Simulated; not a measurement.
# AsBr− (doublet): correlated methods under varied settings at distance As1–Br2 = 5.254 Å

Aim: run AsBr− (doublet) at one geometry under a spread of methods and options, and see what each costs and gives.

Computed with an electronic-structure code, Gaussian basis. Level: the settings change from run to run.

20 further runs of the same task are left out: 1 for a known fault of the program, 18 that didn't finish, 1 set aside as unsound or not needed.

## 1. The geometry

The geometry derives from a PBE0/def2-TZVPD stationary point (not a proven minimum). One bond is set to the value named and the two fragments are kept rigid. No spin-orbit coupling is included. The filled d shell of As, Br may be among the frozen orbitals whatever the setting's name suggests; the logs give the count.

2 atoms, charge -1, spin multiplicity 2.

Atoms are counted from 1 here; the program's logs count them from 0.

No contacts short enough for the rule that draws bonds.

## 2. MP2 on ROHF/aug-cc-pVDZ

The input, in.yaml:

```yaml
crystal:
  periodic: [false, false, false]
  atoms:
    - {symbol: As, position_ang: [0.000000, 0.000000, 0.000000]}
    - {symbol: Br, position_ang: [0.000000, 0.000000, 5.254000]}
basis:
  gaussian: {orbitals: aug-cc-pVDZ, fitting: {mean_field: def2-universal-jkfit}}
total_charge: -1
magnetization: {spin_polarized: false, initial_magnetization: 1}
correlation: {method: mp2, electrons: outside_noble_gas}
accuracy: high
output: {forces: true}
```

Command:

```sh
$ dft run in.yaml --threads 1 --pin off --events-out ev --progress --plain --max-ram 2393MiB
```

The program printed:

```text
Functional definition: HF
  name "HF"
  cite "Fock, Z. Phys. 61, 126 (1930) doi:10.1007/BF01340294"
  parent pbe
  exchange = exact_x
  correlation = 0
532 factors; integrals over basis functions are off by at most 3.6e-1 eV
mean field evaluation 1: about -130791.9190 eV, gradient 1.1e1 eV
mean field evaluation 2: about -130787.6954 eV, gradient 2.4e1 eV
mean field evaluation 4: about -130792.7288 eV, gradient 4.8e0 eV
mean field evaluation 8: about -130792.8691 eV, gradient 1.2e-3 eV
mean field evaluation 16: about -130792.6009 eV, gradient 9.5e-1 eV
mean field evaluation 32: about -130792.8605 eV, gradient 1.7e0 eV
mean field evaluation 64: about -130792.8679 eV, gradient 2.8e-1 eV
mean field evaluation 96: about -130792.8688 eV, gradient 9.7e-2 eV
mean field -130792.86912490 eV, -4806.5492857494 hartree, gradient 1.6e-8 eV, S^2 0.750000; 15 other end points of the search recorded, 0 dependent functions left out
unrestricted determinant -130794.27203469 eV, -4806.6008417330 hartree, S^2 1.7811
28 core orbitals not correlated: weight in the atoms' cores, before any rotation towards them, 1.000 or more for the frozen orbitals, at most 0.000 for the correlated occupied ones
reference -130792.86912490 eV, -4806.5492857494 hartree; 7, 6 occupied and 37, 38 virtual orbitals, 532 factors
second order -5.30636273 eV of doubles, -0.05940232 eV of singles
the calculation of the forces begins
Total energy: -130798.23488995 eV, -4806.7464739778 hartree
Atom 0 at     0.000000     0.000000     0.000000 Å, force    -0.000000     0.000000     0.137102 eV/Å
Atom 1 at     0.000000     0.000000     5.254000 Å, force     0.000000    -0.000000    -0.137102 eV/Å
Dipole moment:     0.000000     0.000000    -2.335553 e Å
```

Wall time 8.5 s (1 thread of AMD EPYC 9R45, shared host).

## 3. MRCISD+Q(5,4)/STO-3G

The input, in.yaml:

```yaml
crystal:
  periodic: [false, false, false]
  atoms:
    - {symbol: As, position_ang: [0.000000, 0.000000, 0.000000]}
    - {symbol: Br, position_ang: [0.000000, 0.000000, 5.254000]}
basis:
  gaussian: {orbitals: STO-3G}
total_charge: -1
magnetization: {spin_polarized: false, initial_magnetization: 1}
correlation: {method: fic_mrcisd_q, electrons: valence, active_space: {window: {electrons: 5, orbitals: 4}}}
scf: {lower_state_search: off}
```

The command is unchanged.

The program printed (excerpt; [...] marks lines left out):

```text
Functional definition: HF
  name "HF"
  cite "Fock, Z. Phys. 61, 126 (1930) doi:10.1007/BF01340294"
  parent pbe
[...]
339 factors; integrals over basis functions are off by at most 2.9e-6 eV
[...]
mean field -129354.41313953 eV, -4753.6870033072 hartree, gradient 1.4e-6 eV, S^2 0.750000; 0 other end points of the search recorded, 0 dependent functions left out
reference -129354.41313953 eV, -4753.6870033072 hartree; 35, 34 occupied and 1, 2 virtual orbitals, 339 factors
state -129355.09706696 eV, -4753.7121371767 hartree
contracted CI cycle   1: correlation 0.00000000 eV, 0.0000000000 hartree, residual 3.64e-1 eV
contracted CI cycle   2: correlation -0.00236634 eV, -0.0000869613 hartree, residual 2.21e-2 eV
contracted CI cycle   3: correlation -0.00238129 eV, -0.0000875109 hartree, residual 2.51e-3 eV
contracted CI cycle   4: correlation -0.00238150 eV, -0.0000875185 hartree, residual 7.87e-4 eV
state -129355.09706696 eV, -4753.7121371767 hartree; corrected -129355.09944857 eV, -4753.7122246994 hartree
Total energy: -129355.09944857 eV, -4753.7122246994 hartree
Checks for a lower state left out: stability, starts, cluster_reference, orbital_swaps, neighbouring_geometries, increment
```

Wall time 1.8 s (1 thread of AMD EPYC 9R45, shared host).

From the report: 6 determinants; active occupations 2.00, 1.21, 1.00, 0.79.

## 4. CCSD(T) on ROHF/STO-3G

The input, in.yaml:

```yaml
crystal:
  periodic: [false, false, false]
  atoms:
    - {symbol: As, position_ang: [0.000000, 0.000000, 0.000000]}
    - {symbol: Br, position_ang: [0.000000, 0.000000, 5.254000]}
basis:
  gaussian: {orbitals: STO-3G}
total_charge: -1
magnetization: {spin_polarized: false, initial_magnetization: 1}
correlation: {method: ccsd_t, electrons: valence}
accuracy: high
output: {forces: true}
```

The command is unchanged.

The program printed (excerpt; [...] marks lines left out):

```text
Functional definition: HF
  name "HF"
  cite "Fock, Z. Phys. 61, 126 (1930) doi:10.1007/BF01340294"
  parent pbe
[...]
377 factors; integrals over basis functions are off by at most 4.3e-9 eV
[...]
mean field -129354.41313978 eV, -4753.6870033166 hartree, gradient 4.2e-9 eV, S^2 0.750000; 21 other end points of the search recorded, 0 dependent functions left out
[...]
determinant -129354.41313978 eV, -4753.6870033166 hartree, with singles and doubles -129355.09536819 eV, -4753.7120747481 hartree
determinant -129354.32289819 eV, -4753.6836869993 hartree, with singles and doubles -129354.95701129 eV, -4753.7069902259 hartree
determinant -129354.22575021 eV, -4753.6801168768 hartree, with singles and doubles -129355.37473644 eV, -4753.7223413420 hartree
determinant -129351.03716475 eV, -4753.5629385224 hartree, with no singles and doubles
determinant -129351.01765550 eV, -4753.5622215708 hartree, with no singles and doubles
[...]
unrestricted determinant -129355.85643995 eV, -4753.7400436196 hartree, S^2 1.7492
18 core orbitals not correlated: weight in the atoms' cores, before any rotation towards them, 1.000 or more for the frozen orbitals, at most 0.000 for the correlated occupied ones
reference -129354.41313978 eV, -4753.6870033166 hartree; 17, 16 occupied and 1, 2 virtual orbitals, 377 factors
second order -0.23653189 eV of doubles, -0.00005586 eV of singles
cycle   1  -0.68464353 eV  change    3.1e-7 eV  update   6.0e-6
[...]
cycle  23  -0.68463870 eV  change   3.8e-10 eV  update   2.3e-9
perturbative correction -0.00063992 eV, -0.0000235168 hartree
WARN: these amplitudes may be one of several solutions (largest doubles amplitude 0.80, level shift 0.00 eV)
[...]
WARN: the method's energy lies above the unrestricted determinant's, so it is not that of the lowest state
Total energy: -129355.09841841 eV, -4753.7121868417 hartree
Atom 0 at     0.000000     0.000000     0.000000 Å, force     0.000000    -0.000000     0.018985 eV/Å
Atom 1 at     0.000000     0.000000     5.254000 Å, force    -0.000000     0.000000    -0.018985 eV/Å
Dipole moment:    -0.000000     0.000000    -2.510121 e Å
```

Run time: 5.5 s. Hardware: 1 thread of AMD EPYC 9R45, shared host.

From the report: correlation -0.6853 eV; T1 0.001; largest double amplitude 0.80. The report flags that the cluster equations may have other roots.

## 5. BCCD(T) on ROHF/cc-pVDZ

The input, in.yaml:

```yaml
crystal:
  periodic: [false, false, false]
  atoms:
    - {symbol: As, position_ang: [0.000000, 0.000000, 0.000000]}
    - {symbol: Br, position_ang: [0.000000, 0.000000, 5.254000]}
basis:
  gaussian: {orbitals: cc-pVDZ}
total_charge: -1
magnetization: {spin_polarized: false, initial_magnetization: 1}
correlation: {method: bccd_t, electrons: outside_noble_gas, diis_vectors: 1}
accuracy: high
```

The command is unchanged.

The program printed (excerpt; [...] marks lines left out):

```text
Functional definition: HF
  name "HF"
  cite "Fock, Z. Phys. 61, 126 (1930) doi:10.1007/BF01340294"
  parent pbe
[...]
880 factors; integrals over basis functions are off by at most 4.6e-9 eV
[...]
mean field -130792.14892803 eV, -4806.5228190023 hartree, gradient 1.2e-8 eV, S^2 0.750000; 20 other end points of the search recorded, 0 dependent functions left out
[...]
determinant -130792.14892803 eV, -4806.5228190023 hartree, with singles and doubles -130797.85943963 eV, -4806.7326764331 hartree
determinant -130792.01874478 eV, -4806.5180348563 hartree, with singles and doubles -130797.77921359 eV, -4806.7297281802 hartree
determinant -130791.88496166 eV, -4806.5131184174 hartree, with singles and doubles -130797.68975503 eV, -4806.7264406388 hartree
determinant -130789.68182065 eV, -4806.4321544786 hartree, with singles and doubles -130795.43042294 eV, -4806.6434117160 hartree
[...]
determinant -130792.14892803 eV, -4806.5228190023 hartree, with singles and doubles -130797.91374800 eV, -4806.7346722287 hartree
determinant -130792.01874478 eV, -4806.5180348563 hartree, with singles and doubles -130797.82584219 eV, -4806.7314417497 hartree
determinant -130791.88496166 eV, -4806.5131184174 hartree, with singles and doubles -130797.74977529 eV, -4806.7286463428 hartree
unrestricted determinant -130793.57388256 eV, -4806.5751851156 hartree, S^2 1.7755
28 core orbitals not correlated: weight in the atoms' cores, before any rotation towards them, 1.000 or more for the frozen orbitals, at most 0.000 for the correlated occupied ones
reference -130792.14892803 eV, -4806.5228190023 hartree; 7, 6 occupied and 19, 20 virtual orbitals, 880 factors
second order -4.78052981 eV of doubles, -0.05728534 eV of singles
cycle   1  -5.76542303 eV  change   -6.0e-4 eV  update   1.6e-3
[...]
cycle 159  -5.76354064 eV  change   1.2e-10 eV  update  2.8e-10
perturbative correction -0.12253581 eV, -0.0045031078 hartree
Total energy: -130798.03500448 eV, -4806.7391283222 hartree
```

Wall time 23 s (1 thread of AMD EPYC 9R45, shared host).

From the report: correlation -5.8861 eV; largest double amplitude 0.37.

## 6. MRCISD+Q(relaxed)(1,4)/cc-pVDZ

The input, in.yaml:

```yaml
crystal:
  periodic: [false, false, false]
  atoms:
    - {symbol: As, position_ang: [0.000000, 0.000000, 0.000000]}
    - {symbol: Br, position_ang: [0.000000, 0.000000, 5.254000]}
basis:
  gaussian: {orbitals: cc-pVDZ, point_charges: [{charge: 0.50, position_ang: [4.786, -0.568, 0.275]}]}
total_charge: -1
magnetization: {spin_polarized: false, initial_magnetization: 1}
correlation: {method: fic_mrcisd_q_relaxed, electrons: outside_noble_gas, active_space: {window: {electrons: 1, orbitals: 4}}}
scf: {lower_state_search: full}
```

Launched as before.

The program printed (excerpt; [...] marks lines left out):

```text
Functional definition: HF
  name "HF"
  cite "Fock, Z. Phys. 61, 126 (1930) doi:10.1007/BF01340294"
  parent pbe
[...]
647 factors; integrals over basis functions are off by at most 8.1e-5 eV
[...]
mean field -130793.28197991 eV, -4806.5644578911 hartree, gradient 9.6e-6 eV, S^2 0.750000; 21 other end points of the search recorded, 0 dependent functions left out
reference -130793.28197991 eV, -4806.5644578911 hartree; 35, 34 occupied and 19, 20 virtual orbitals, 647 factors
state -130793.28197991 eV, -4806.5644578911 hartree
contracted CI cycle   1: correlation 0.00000000 eV, 0.0000000000 hartree, residual 1.72e1 eV
contracted CI cycle   2: correlation -5.09022671 eV, -0.1870623814 hartree, residual 1.90e0 eV
contracted CI cycle   3: correlation -5.18999430 eV, -0.1907287727 hartree, residual 5.21e-1 eV
contracted CI cycle   4: correlation -5.20065485 eV, -0.1911205406 hartree, residual 2.78e-1 eV
contracted CI cycle   5: correlation -5.20451722 eV, -0.1912624801 hartree, residual 2.22e-1 eV
contracted CI cycle   6: correlation -5.20656485 eV, -0.1913377293 hartree, residual 1.35e-1 eV
contracted CI cycle   7: correlation -5.20699978 eV, -0.1913537124 hartree, residual 4.55e-2 eV
contracted CI cycle   8: correlation -5.20704068 eV, -0.1913552155 hartree, residual 1.23e-2 eV
contracted CI cycle   9: correlation -5.20704421 eV, -0.1913553452 hartree, residual 3.29e-3 eV
contracted CI cycle  10: correlation -5.20704458 eV, -0.1913553590 hartree, residual 1.95e-3 eV
contracted CI cycle  11: correlation -5.20704471 eV, -0.1913553636 hartree, residual 7.26e-4 eV
state -130793.28197991 eV, -4806.5644578911 hartree; corrected -130799.04661158 eV, -4806.7763041975 hartree
WARN: 3 active orbitals are nearly empty or full. The corrections depend on them more than the energy does, and are more stable in an active space without them
Total energy: -130799.04661158 eV, -4806.7763041975 hartree
```

Wall time 8 s (1 thread of AMD EPYC 9R45, shared host).

From the report: 4 determinants; active occupations 1.00, 0.00, 0.00, 0.00. The report marks this result as in doubt.

## 7. MP2 on ROHF/aug-cc-pVDZ

The input, in.yaml:

```yaml
crystal:
  periodic: [false, false, false]
  atoms:
    - {symbol: As, position_ang: [0.000000, 0.000000, 0.000000]}
    - {symbol: Br, position_ang: [0.000000, 0.000000, 5.254000]}
basis:
  gaussian: {orbitals: aug-cc-pVDZ, point_charges: [{charge: -1.00, position_ang: [4.715, 0.451, 0.559]}]}
total_charge: -1
magnetization: {spin_polarized: false, initial_magnetization: 1}
correlation: {method: mp2, electrons: outside_noble_gas}
```

The command is unchanged.

The program printed (excerpt; [...] marks lines left out):

```text
Functional definition: HF
  name "HF"
  cite "Fock, Z. Phys. 61, 126 (1930) doi:10.1007/BF01340294"
  parent pbe
[...]
819 factors; integrals over basis functions are off by at most 1.5e-4 eV
[...]
mean field -130790.82730386 eV, -4806.4742502099 hartree, gradient 9.1e-6 eV, S^2 0.750000; 16 other end points of the search recorded, 0 dependent functions left out
[...]
unrestricted determinant -130792.19343902 eV, -4806.5244547511 hartree, S^2 1.7801
28 core orbitals not correlated: weight in the atoms' cores, before any rotation towards them, 1.000 or more for the frozen orbitals, at most 0.000 for the correlated occupied ones
reference -130790.82730386 eV, -4806.4742502099 hartree; 7, 6 occupied and 37, 38 virtual orbitals, 819 factors
second order -5.30563449 eV of doubles, -0.05962127 eV of singles
Total energy: -130796.19255961 eV, -4806.6714197221 hartree
```

It took 11 s on 1 thread of AMD EPYC 9R45, shared host.

## 8. HF/aug-cc-pVDZ

The input, in.yaml:

```yaml
crystal:
  periodic: [false, false, false]
  atoms:
    - {symbol: As, position_ang: [0.000000, 0.000000, 0.000000]}
    - {symbol: Br, position_ang: [0.000000, 0.000000, 5.254000]}
basis:
  gaussian: {orbitals: aug-cc-pVDZ}
total_charge: -1
magnetization: {spin_polarized: false, initial_magnetization: 1}
hamiltonian: {xc: hf}
output: {orbitals: {seedname: orbitals}}
```

The command is unchanged.

The program printed:

```text
Functional definition: HF
  name "HF"
  cite "Fock, Z. Phys. 61, 126 (1930) doi:10.1007/BF01340294"
  parent pbe
  exchange = exact_x
  correlation = 0
819 factors; integrals over basis functions are off by at most 1.5e-4 eV
mean field evaluation 1: about -130791.9294 eV, gradient 1.1e1 eV
mean field evaluation 2: about -130791.9257 eV, gradient 1.1e1 eV
mean field evaluation 4: about -130792.6027 eV, gradient 7.2e0 eV
mean field evaluation 8: about -130792.8573 eV, gradient 9.7e-2 eV
mean field evaluation 16: about -130791.3825 eV, gradient 1.6e1 eV
mean field evaluation 32: about -130792.4620 eV, gradient 6.9e0 eV
mean field evaluation 64: about -130792.7433 eV, gradient 1.8e-1 eV
mean field evaluation 96: about -130792.8589 eV, gradient 6.1e-1 eV
mean field -130792.85736635 eV, -4806.5488536306 hartree, gradient 6.7e-6 eV, S^2 0.750000; 6 other end points of the search recorded, 0 dependent functions left out
reference -130792.85736635 eV, -4806.5488536306 hartree; 35, 34 occupied and 37, 38 virtual orbitals, 819 factors
Total energy: -130792.85736635 eV, -4806.5488536306 hartree
```

Run time: 3.6 s. Hardware: 1 thread of AMD EPYC 9R45, shared host.

## 9. CISD/def2-mTZVP

The input, in.yaml:

```yaml
crystal:
  periodic: [false, false, false]
  atoms:
    - {symbol: As, position_ang: [0.000000, 0.000000, 0.000000]}
    - {symbol: Br, position_ang: [0.000000, 0.000000, 5.254000]}
basis:
  gaussian: {orbitals: def2-mTZVP}
total_charge: -1
magnetization: {spin_polarized: false, initial_magnetization: 1}
correlation: {active_space: {ras: {orbitals: [6, 1, 37], electrons: 13, max_holes: 2, max_particles: 2}, fixed_orbitals: true}}
accuracy: high
scf: {lower_state_search: off}
output: {forces: true}
```

Same command.

The program printed (excerpt; [...] marks lines left out):

```text
Functional definition: HF
  name "HF"
  cite "Fock, Z. Phys. 61, 126 (1930) doi:10.1007/BF01340294"
  parent pbe
[...]
957 factors; integrals over basis functions are off by at most 6.1e-9 eV
[...]
mean field -130793.98172481 eV, -4806.5901730418 hartree, gradient 2.6e-8 eV, S^2 0.750000; 0 other end points of the search recorded, 0 dependent functions left out
reference -130793.98172481 eV, -4806.5901730418 hartree; 35, 34 occupied and 37, 38 virtual orbitals, 957 factors
state -130799.67427977 eV, -4806.7993705782 hartree
[...]
Total energy: -130799.67427977 eV, -4806.7993705782 hartree
Atom 0 at     0.000000     0.000000     0.000000 Å, force     0.000000     0.000000     0.121192 eV/Å
Atom 1 at     0.000000     0.000000     5.254000 Å, force    -0.000000     0.000000    -0.121192 eV/Å
Dipole moment:    -0.000000     0.000000    -2.419703 e Å
Checks for a lower state left out: starts, cluster_reference, orbital_swaps, neighbouring_geometries, increment
```

Wall time 10 s (1 thread of AMD EPYC 9R45, shared host).

From the report: 33,497 determinants.

## 10. BCCD(T) on ROHF/cc-pVDZ

The input, in.yaml:

```yaml
crystal:
  periodic: [false, false, false]
  atoms:
    - {symbol: As, position_ang: [0.000000, 0.000000, 0.000000]}
    - {symbol: Br, position_ang: [0.000000, 0.000000, 5.254000]}
basis:
  gaussian: {orbitals: cc-pVDZ}
total_charge: -1
magnetization: {spin_polarized: false, initial_magnetization: 1}
correlation: {method: bccd_t, electrons: outside_noble_gas, diis_vectors: 4}
accuracy: high
output: {forces: true}
```

Launched as before.

The program printed (excerpt; [...] marks lines left out):

```text
Functional definition: HF
  name "HF"
  cite "Fock, Z. Phys. 61, 126 (1930) doi:10.1007/BF01340294"
  parent pbe
[...]
880 factors; integrals over basis functions are off by at most 4.6e-9 eV
[...]
mean field -130792.14892803 eV, -4806.5228190023 hartree, gradient 1.2e-8 eV, S^2 0.750000; 20 other end points of the search recorded, 0 dependent functions left out
[...]
determinant -130792.14892803 eV, -4806.5228190023 hartree, with singles and doubles -130797.85943963 eV, -4806.7326764331 hartree
determinant -130792.01874478 eV, -4806.5180348563 hartree, with singles and doubles -130797.77921359 eV, -4806.7297281802 hartree
determinant -130791.88496166 eV, -4806.5131184174 hartree, with singles and doubles -130797.68975503 eV, -4806.7264406388 hartree
determinant -130789.68182065 eV, -4806.4321544786 hartree, with singles and doubles -130795.43042294 eV, -4806.6434117160 hartree
[...]
determinant -130791.88496166 eV, -4806.5131184174 hartree, with singles and doubles -130797.74977529 eV, -4806.7286463428 hartree
unrestricted determinant -130793.57388256 eV, -4806.5751851156 hartree, S^2 1.7755
28 core orbitals not correlated: weight in the atoms' cores, before any rotation towards them, 1.000 or more for the frozen orbitals, at most 0.000 for the correlated occupied ones
reference -130792.14892803 eV, -4806.5228190023 hartree; 7, 6 occupied and 19, 20 virtual orbitals, 880 factors
second order -4.78052981 eV of doubles, -0.05728534 eV of singles
cycle   1  -5.76542308 eV  change   -6.0e-4 eV  update   1.6e-3
[...]
cycle  78  -5.76354064 eV  change   2.3e-10 eV  update  4.2e-10
perturbative correction -0.12253581 eV, -0.0045031078 hartree
[...]
Total energy: -130798.03500448 eV, -4806.7391283221 hartree
Atom 0 at     0.000000     0.000000     0.000000 Å, force     0.000000    -0.000000     0.097844 eV/Å
Atom 1 at     0.000000     0.000000     5.254000 Å, force    -0.000000     0.000000    -0.097844 eV/Å
Dipole moment:     0.000000    -0.000000    -2.422194 e Å
```

Run time: 25 s. Hardware: 1 thread of AMD EPYC 9R45, shared host.

From the report: correlation -5.8861 eV; largest double amplitude 0.37.

## 11. All runs side by side

 † marks a result that the program doubts.

```csv
level,correlated,functions,energy (eV),time
MP2 on ROHF/aug-cc-pVDZ,outside noble gas,72,-130798.2349,8.5 s
"MRCISD+Q(5,4)/STO-3G",valence,36,-129355.0994,1.8 s
CCSD(T) on ROHF/STO-3G †,valence,36,-129355.0984,5.5 s
BCCD(T) on ROHF/cc-pVDZ,outside noble gas,54,-130798.0350,23 s
"MRCISD+Q(relaxed)(1,4)/cc-pVDZ (beside a point charge) †",outside noble gas,54,-130799.0466,8 s
MP2 on ROHF/aug-cc-pVDZ (beside a point charge),outside noble gas,72,-130796.1926,11 s
HF/aug-cc-pVDZ,,72,-130792.8574,3.6 s
CISD/def2-mTZVP,outside noble gas,72,-130799.6743,10 s
BCCD(T) on ROHF/cc-pVDZ,outside noble gas,54,-130798.0350,25 s
```

## 12. Summary of results

| quantity | value |
| --- | --- |
| runs | 9 |
| quickest | MRCISD+Q(5,4)/STO-3G, 1.8 s |
| slowest | BCCD(T) on ROHF/cc-pVDZ, 25 s |

**Reading.** Total energies in different bases, with other cores or another treatment of relativity can't be set against each other. BCCD(T) on ROHF/cc-pVDZ took 14 times as long as MRCISD+Q(5,4)/STO-3G; the jobs differ in more than the method.
